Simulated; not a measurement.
A run of the program is set up as follows.

input.yaml

```yaml
crystal:
  lattice:
    - [1.498701984, 0.8652759939, 4.9115993454]
    - [-1.498701984, 0.8652759939, 4.9115993454]
    - [0.0, -1.7305519878, 4.9115993454]
  atoms:
    - { symbol: V, position: [0.0, 0.0, 0.0], spin: 2.0 }
    - { symbol: Ti, position: [0.5, 0.5, 0.5], spin: 1.0 }
    - { symbol: C, position: [0.746917, 0.746917, 0.746917] }
    - { symbol: C, position: [0.253083, 0.253083, 0.253083] }
hamiltonian:
  xc: pbesol
  pseudopotentials: { kind: paw }
magnetization:
  spin_polarized: true
kpoints:
  mp_grid: { grid: [10, 10, 10] }
scf:
  occupations: { method: fermi_dirac, width: 0.05 }
output:
  forces: true
  stress: true
elastic:
  mode: relaxed_ion
  stencil: two_point
```

Potentials or basis: built-in PAW.

Launch:

```sh
$ dft run input.yaml --threads 2 --pin off --max-ram 5632MiB --backend cpu --events-out ev --progress --plain --runs-dir out
```

Estimate the Voigt bulk modulus.

262 GPa.

What does it give for the pressure?

-8.7 GPa.

Estimate the absolute moment.

0.00 μB per cell.

Stress tensor (GPa, compression positive):
```
-8.72  0.00  0.00
 0.00 -8.72  0.00
 0.00  0.00 -8.59
```

Caveat: the cell is more than 3 GPa from zero pressure, which shifts response properties; elastic constants of metals need much finer meshes, so these are rough; the pressure holds a Pulay correction of +0.3 GPa for the finite cutoff; the PAW data sets come from PBE, with cores solved anew for the run's functional, which leaves a small shift of forces and pressure.

Cost: a run of the PBEsol elastic-constant calculation behind this (4 atoms in its input) needed 2 min of wall time on 2 threads of Arm Neoverse V2, with a peak memory of 0.72 GiB. The host was shared with other jobs. The program was a development build.
